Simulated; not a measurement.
# BiTe: symmetry broken, then relaxed and further scans, part 3 of 4

Aim: for BiTe, disturb the structure and relax it again and break the symmetry and see whether a relaxation comes back.

DFT PBE, scalar-relativistic, plane waves, PAW.

## (6) The undisturbed cell

File input.yaml:

```yaml
crystal:
  lattice:
    - [0.0, -3.2511941621, -3.2511941621]
    - [0.0, 3.2511941621, -3.2511941621]
    - [6.5023883243, 0.0, 0.0]
  atoms:
    - { symbol: Bi, position: [0.5, 0.5, 0.5] }
    - { symbol: Bi, position: [0.0, 1.0, 0.0] }
    - { symbol: Te, position: [0.5, 0.5, 0.0] }
    - { symbol: Te, position: [1.0, 0.0, 0.5] }
basis:
  ecutwfc: 420
kpoints:
  mp_grid: { grid: [8, 8, 6] }
hamiltonian:
  xc: pbe
scf:
  occupations: { method: gaussian, width: 0.15 }
output:
  forces: true
  stress: true
  eigenvalues: true
  write_density: true
  write_potential: true
  elf: true
  volumetric_format: npy
```

Command:

```bash
> dft run input.yaml --threads 1 --pin off --max-ram 2560MiB --backend cpu --events-out ev --progress --plain --runs-dir out
```

The log of the run:

```text
Warning: RAYON_NUM_THREADS=1 ignored (pool sized by the plan → 1); use --threads N
Engine: dft, x86_64-unknown-linux-gnu
Pseudopotentials: kind: paw
Pseudopotential: Bi, paw, valence charge 15, recommended cutoff 420 eV (normal), Bi.paw
Pseudopotential: Te, paw, valence charge 16, recommended cutoff 420 eV (normal), Te.paw
Functional definition: PBE
  parameter kappa = 0.804
  parameter beta = 0.06672455060314922
  exchange = pbe_x(kappa = kappa, mu = beta*pi^2/3)
  correlation = pbe_c(beta = beta)
Crystal: 4 atoms, lattice volume = 137.464 Å³
Basis set: ecut = 420 eV, 2725 PW (Γ), exchange–correlation on 64×64×90 points (8 copies of the dense FFT grid, shifted against one another)
Bands: 38, of which v1, the nominal top of the filled ones, is band 31 counted from 1 (30 counted from 0)
Symmetry: 32 space group operations
Space group: Fm-3m (ITA 225), of the structure as read, at distance tolerance 5.2e-5 Å
k-points: 60 of 384
Non-local potential: Bi, projectors of the file, l = 0: 2, l = 1: 2, l = 2: 2, l = 3: 2
Non-local potential: Te, projectors of the file, l = 0: 2, l = 1: 2, l = 2: 2, l = 3: 2
PAW form: soft (Blöchl's): semilocal exchange-correlation on the pseudo side does not see the compensation charge
PAW one-centre angular grid: Bi, 590 points (default); XC on 64 Gauss nodes
PAW one-centre angular grid: Te, 590 points (default); XC on 64 Gauss nodes
Initial density: superposition of atomic densities (neutral atoms: chi_scale 0, normalization atom), corrected by the library's trained network
Initial wavefunctions: pseudopotential atomic-orbital guess
Functional: x = pbe(κ = 0.804, μ = 0.2195149727645171), c = pbe(β = 0.06672455060314922)
SCF iter   1: F=—  HF=-38753.331491 eV  |F-HF|=—  |Δ(HF+E_count)|=         —  Δρ=1.16e-3  dr2=3.87e-3  ethr=1.77e-3  ⟨swp⟩=8.5  Hψ=10060  notcnv=0
preconditioner: auto → LDOS  [metal: Δε(μ)=0.015 eV  Ē_g=8.486 eV  σ=0.150 eV  W_gap=0.06  n_scr=36 (ndim 8)  ℏωp=14.9 eV  f_vac=0.013  D(μ)=2.72/eV (n_scr^D=14)  β→1.0]
SCF iter   2: F=—  HF=-38753.328387 eV  |F-HF|=—  |Δ(HF+E_count)|=   3.10e-3  Δρ=6.29e-4  dr2=3.47e-4  ethr=6.25e-6  ⟨swp⟩=2.4  Hψ=4672  notcnv=0
SCF iter   3: F=—  HF=-38753.328299 eV  |F-HF|=—  |Δ(HF+E_count)|=   8.83e-5  Δρ=2.80e-4  dr2=1.02e-4  ethr=5.60e-7  ⟨swp⟩=2.0  Hψ=4068  notcnv=0
SCF iter   4: F=—  HF=-38753.328251 eV  |F-HF|=—  |Δ(HF+E_count)|=   4.73e-5  Δρ=1.10e-4  dr2=1.57e-5  ethr=1.64e-7  ⟨swp⟩=2.0  Hψ=3288  notcnv=0
SCF iter   5: F=—  HF=-38753.328155 eV  |F-HF|=—  |Δ(HF+E_count)|=   9.60e-5  Δρ=2.75e-5  dr2=1.06e-6  ethr=2.53e-8  ⟨swp⟩=2.0  Hψ=4062  notcnv=0
SCF iter   6: F=-38753.328155 eV  HF=-38753.328155 eV  |F-HF|=1.34e-8  |Δ(HF+E_count)|=   5.10e-7  Δρ=4.34e-6  dr2=2.02e-8  ethr=1.61e-10  ⟨swp⟩=12.2  Hψ=19888  notcnv=0
SCF 1 converged in 6 iterations: F = -38753.328155 eV  dr2 = 2.02e-8
SCF converged after 6 iterations
Free energy (F): -38753.328155 eV
Harris-Foulkes:  -38753.328155 eV  (|F-HF|=1.34e-8)
Internal energy: -38753.297181 eV  (E = F + TS)
E sigma→0 (E₀):  -38753.312668 eV
Entropy (-TS):   -0.030973 eV (-7.743 meV/atom)
Fermi energy:    9.587919 eV
--- Per-component energies (eV) ---
  E_band       = -740.442234
  E_kinetic    = 962.685659
  E_local      = -5569.976317  (includes V_loc(G=0)·N_el)
  E_nonlocal   = 499.746431
  E_hartree    = 2597.012786
  E_xc         = -550.634693
  E_vxc        = -495.852472  (∫ρ·V_xc dr)
  E_paw        = -30650.064576  (= ΣΔE_a)
  E_vpaw       = -1331.058636  (= ΣTr[D̂ρ^β])
  E_aug_tail   = -0.001134  (compensation charges beyond the density's cutoff)
  E_ewald      = -6042.065336
  E_smearing   = -0.030973  (= −TS)
  E_closure    = 0.000000  (closes the sum)
  Σ components = -38753.328155   (vs F -38753.328155, Δ=0.00e0)
--- Forces (eV/Å), atoms counted from 1 ---
  atom   1  Bi    -0.00000000     0.00000000    -0.00000000
  atom   2  Bi    -0.00000000    -0.00000000     0.00000000
  atom   3  Te     0.00000000     0.00000000     0.00000000
  atom   4  Te     0.00000000    -0.00000000    -0.00000000
  max |Σ_I F_I| component: 3.16e-29 eV/Å
--- Stress (GPa, compression-positive) ---
        0.176298       0.000000       0.000000
        0.000000      -0.110013      -0.000000
        0.000000      -0.000000      -0.110013
  P = ⅓ Tr σ = -0.0146 GPa (-0.146 kbar)
--- Band table (eV; the first three rows and the last of 60) ---
  k-point 0: bands = ["-27.6612", "-27.6609", "-27.6596", "-27.6596", "-27.6589", "-27.6589", "-27.6587", "-27.6584", "-27.6583", "-27.6581", "-13.5616", "-13.5484", "-13.5480", "-13.5472", "-13.5455", "-13.5455", "-13.5453", "-13.5431", "-13.5359", "-13.5359", "-3.8218", "-2.1113", "-0.3432", "1.4215", "4.0372", "5.6509", "5.6509", "7.0853", "7.0878", "7.0878", "11.7193", "11.7202", "11.7202", "11.9007", "13.1157", "13.1157", "14.3078", "14.3078"]
  k-point 1: bands = ["-27.6611", "-27.6609", "-27.6596", "-27.6596", "-27.6589", "-27.6589", "-27.6587", "-27.6584", "-27.6583", "-27.6582", "-13.5607", "-13.5489", "-13.5482", "-13.5470", "-13.5455", "-13.5449", "-13.5449", "-13.5433", "-13.5366", "-13.5366", "-3.7410", "-2.2840", "-0.2658", "1.2320", "4.4250", "5.7276", "5.7276", "6.9630", "6.9630", "7.4593", "10.7413", "11.7730", "11.7730", "11.9866", "12.9806", "12.9806", "13.6664", "13.9014"]
  k-point 2: bands = ["-27.6610", "-27.6609", "-27.6594", "-27.6594", "-27.6590", "-27.6590", "-27.6586", "-27.6584", "-27.6583", "-27.6582", "-13.5581", "-13.5513", "-13.5477", "-13.5462", "-13.5461", "-13.5441", "-13.5432", "-13.5432", "-13.5384", "-13.5384", "-3.5045", "-2.6883", "-0.0334", "0.8008", "5.4578", "5.9476", "5.9476", "6.6511", "6.6511", "8.0663", "9.4329", "11.9548", "11.9548", "12.0533", "12.2433", "12.6495", "12.6495", "13.2397"]
  k-point 59: bands = ["-27.6606", "-27.6606", "-27.6593", "-27.6593", "-27.6593", "-27.6593", "-27.6588", "-27.6588", "-27.6574", "-27.6574", "-13.5564", "-13.5564", "-13.5482", "-13.5482", "-13.5424", "-13.5424", "-13.5424", "-13.5424", "-13.5357", "-13.5357", "-1.5876", "-1.5876", "-1.2245", "-1.2245", "4.7140", "4.7140", "4.7140", "4.7140", "8.0255", "8.0255", "9.3483", "9.3483", "13.4802", "13.4802", "13.4802", "13.4802", "14.7441", "14.7441"]
```

Wall time 23 s (1 thread of AMD EPYC (Zen 3), shared host); peak memory 0.53 GiB.

Axes a, b and c in the maps are those of this run's conventional cell (a, b, c = 6.502, 6.502, 6.502 Å).

Density in a lattice plane of the grid's cell (edges 6.50 and 6.50 Å, at 0.000 of the third edge), which holds Bi and Te.

Values in e/Å³, 12 rows by 12 columns:
```
 4.44  2.06  0.34  0.15  0.35  1.68  5.55  1.68  0.35  0.15  0.34  2.06
 0.55  0.34  0.13  0.08  0.15  0.35  0.50  0.35  0.15  0.08  0.13  0.34
 0.21  0.16  0.08  0.05  0.08  0.16  0.21  0.16  0.08  0.05  0.08  0.16
 0.51  0.35  0.15  0.08  0.13  0.34  0.54  0.34  0.13  0.08  0.15  0.35
 5.55  1.68  0.35  0.15  0.34  2.06  4.43  2.06  0.34  0.15  0.35  1.68
16.91  5.54  0.51  0.21  0.54  4.42  8.14  4.42  0.54  0.21  0.51  5.54
 5.55  1.68  0.35  0.15  0.34  2.06  4.43  2.06  0.34  0.15  0.35  1.68
 0.51  0.35  0.15  0.08  0.13  0.34  0.54  0.34  0.13  0.08  0.15  0.35
 0.21  0.16  0.08  0.05  0.08  0.16  0.21  0.16  0.08  0.05  0.08  0.16
 0.55  0.34  0.13  0.08  0.15  0.35  0.50  0.35  0.15  0.08  0.13  0.34
 4.44  2.06  0.34  0.15  0.35  1.68  5.55  1.68  0.35  0.15  0.34  2.06
 8.18  4.43  0.54  0.21  0.50  5.56 16.91  5.56  0.50  0.21  0.54  4.43
```
Columns run along the first of these edges and rows up along the second, over one cell in 12 and 12 even steps from the bottom left corner. Atoms in the plane (fractional): Bi at (0.50, 0.50), Bi at (0.00, 0.00), Te at (0.00, 0.50), Te at (0.50, 0.00).

ELF in the same plane.

Values, 12 rows by 12 columns:
```
0.23 0.41 0.39 0.34 0.59 0.41 0.18 0.41 0.59 0.34 0.39 0.41
0.41 0.39 0.28 0.17 0.47 0.60 0.57 0.60 0.47 0.17 0.28 0.39
0.42 0.34 0.17 0.07 0.17 0.34 0.42 0.34 0.17 0.07 0.17 0.34
0.58 0.60 0.47 0.17 0.28 0.39 0.41 0.39 0.28 0.17 0.47 0.60
0.19 0.41 0.59 0.34 0.39 0.41 0.23 0.41 0.39 0.34 0.59 0.41
0.25 0.18 0.57 0.42 0.41 0.23 0.36 0.23 0.41 0.42 0.57 0.18
0.19 0.41 0.59 0.34 0.39 0.41 0.23 0.41 0.39 0.34 0.59 0.41
0.58 0.60 0.47 0.17 0.28 0.39 0.41 0.39 0.28 0.17 0.47 0.60
0.42 0.34 0.17 0.07 0.17 0.34 0.42 0.34 0.17 0.07 0.17 0.34
0.41 0.39 0.28 0.17 0.47 0.60 0.57 0.60 0.47 0.17 0.28 0.39
0.23 0.41 0.39 0.34 0.59 0.41 0.18 0.41 0.59 0.34 0.39 0.41
0.49 0.23 0.41 0.42 0.57 0.18 0.03 0.18 0.57 0.42 0.41 0.23
```
Columns run along the first of these edges and rows up along the second, over one cell in 12 and 12 even steps from the bottom left corner. Atoms in the plane (fractional): Bi at (0.50, 0.50), Bi at (0.00, 0.00), Te at (0.00, 0.50), Te at (0.50, 0.00).

Both are smooth fields of the valence electrons: close to the nuclei they are not physical.

Outside the cores ELF peaks at 0.62 on the Te–Bi line, 1.3 Å from Te; 0.62 beside Te, off the lines to its neighbours, 1.3 Å from Te.

The cell is repeated 2 times, 4 atoms in all. The reference gives a free energy of -38753.3282 eV, pressure -0.01 GPa, largest force 0.000 eV/Å and gap on the mesh none (metal).

## (7) Breaking the symmetry

A zone-boundary wave of random shape, sigma 0.25 Å. Displacements in the unstrained cell, with the mean shift removed:

| atom | ux (Å) | uy (Å) | uz (Å) |
| --- | --- | --- | --- |
| Bi1 | -0.030 | -0.061 | -0.070 |
| Bi2 | 0.030 | 0.061 | 0.070 |
| Te3 | 0.394 | -0.258 | -0.281 |
| Te4 | -0.394 | 0.258 | 0.281 |

## (8) Single point of the disturbed structure

File input.yaml:

```yaml
crystal:
  lattice:
    - [0.0, -3.2511941621, -3.2511941621]
    - [0.0, 3.2511941621, -3.2511941621]
    - [6.5023883243, 0.0, 0.0]
  atoms:
    - { symbol: Bi, position: [0.5201445801, 0.5012597393, 0.4953346111] }
    - { symbol: Bi, position: [-0.0201445801, 0.9987402607, 0.0046653889] }
    - { symbol: Te, position: [0.5828356108, 0.5036008838, 0.0606075027] }
    - { symbol: Te, position: [0.9171643892, -0.0036008838, 0.4393924973] }
basis:
  ecutwfc: 420
kpoints:
  mp_grid: { grid: [8, 8, 6] }
hamiltonian:
  xc: pbe
scf:
  occupations: { method: gaussian, width: 0.15 }
output:
  forces: true
  stress: true
  eigenvalues: true
```

Command:

```bash
> dft run input.yaml --threads 1 --pin off --max-ram 2560MiB --backend cpu --events-out ev --progress --plain --runs-dir out
```

The log of the run (excerpt; [...] marks lines left out):

```text
Warning: RAYON_NUM_THREADS=1 ignored (pool sized by the plan → 1); use --threads N
[...]
[... 4 set-up lines as earlier in the session ...]
[...]
Crystal: 4 atoms, lattice volume = 137.464 Å³
[...]
--- Forces (eV/Å), atoms counted from 1 ---
  atom   1  Bi     1.13321900     0.71293480     0.82860408
  atom   2  Bi    -1.13321900    -0.71293480    -0.82860408
  atom   3  Te    -1.59327572     0.80736764     0.96138338
  atom   4  Te     1.59327572    -0.80736764    -0.96138338
[...]
--- Stress (GPa, compression-positive) ---
        8.730106       0.267917       0.282179
        0.267917       4.676880      -1.264176
        0.282179      -1.264176       5.341743
  P = ⅓ Tr σ = 6.2496 GPa (62.496 kbar)
--- Band table (eV; the first three rows and the last of 196) ---
[...]
```

Run time: 65 s. Hardware: 1 thread of AMD EPYC (Zen 3), shared host; peak memory 0.9 GiB.

[end of part 3 of 4]
